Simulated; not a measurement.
The system is TaTiCN.

```xyz
4
Lattice="1.5466 0.8929 5.0848 -1.5466 0.8929 5.0848 0.0000 -1.7858 5.0848" Properties=species:S:1:pos:R:3 pbc="T T T"
Ta    0.0000    0.0000   11.3941
Ti    0.0000    0.0000    3.8806
N     0.0000    0.0000    7.6380
C     0.0000    0.0000   15.2231
```

The cell comes from a database or a generator and needn't be the stable form of this composition.

* Program: an electronic-structure code
* Task: relaxation of cell and atoms
* Functional: PBEsol
* Potentials or basis: built-in PAW
* Cutoff: 420 eV (not typed: the program's choice for these potentials)
* k mesh: 10 × 10 × 10
* Occupations: fermi-dirac, width 0.05 eV
* Spin: no spin polarisation

At the start: volume 10.53 Å³/atom.

Q: How do energy, volume and symmetry change on relaxing?

A: It ends after 9 steps and the volume is 10.21 Å³/atom (-3.1 %); space group R3m (No. 160, to 0.05 Å).

The path:
```csv
step,energy change (eV),largest force (eV/Å),volume (Å³)
1,0.0000,0.1136,42.13
2,-0.0378,0.2151,40.62
3,-0.0403,0.0544,40.87
4,-0.0404,0.0146,40.86
5,-0.0405,0.0275,40.83
6,-0.0405,0.0078,40.84
7,-0.0377,0.0080,40.84
8,-0.0378,0.0003,40.83
9,-0.0377,0.0002,40.83
```

Final structure:
```
CELL_PARAMETERS angstrom
1.53130 0.88410 5.02652
-1.53130 0.88410 5.02652
0.00000 -1.76820 5.02652
ATOMIC_POSITIONS crystal
Ta 0.74744 0.74744 0.74744
Ti 0.25367 0.25367 0.25367
N 0.50120 0.50120 0.50120
C 0.99768 0.99768 0.99768
```

Caveat: the plane-wave basis is chosen anew once the cell has moved, so the energies of steps on either side of that aren't comparable; the pressure holds a Pulay correction of +0.4 GPa for the finite cutoff; the PAW data sets come from PBE, with cores solved anew for the run's functional, which leaves a small shift of forces and pressure.

Run time: the PBEsol cell relaxation behind this (4 atoms in its input) needed 41 s of wall time on 2 threads of Arm Neoverse V2, with a peak memory of 0.45 GiB. Command: `dft run input.yaml --threads 2 --pin off --max-ram 5632MiB --backend cpu --events-out ev --progress --plain --runs-dir out`. The host was shared, so the time is rough. The program was a development build.
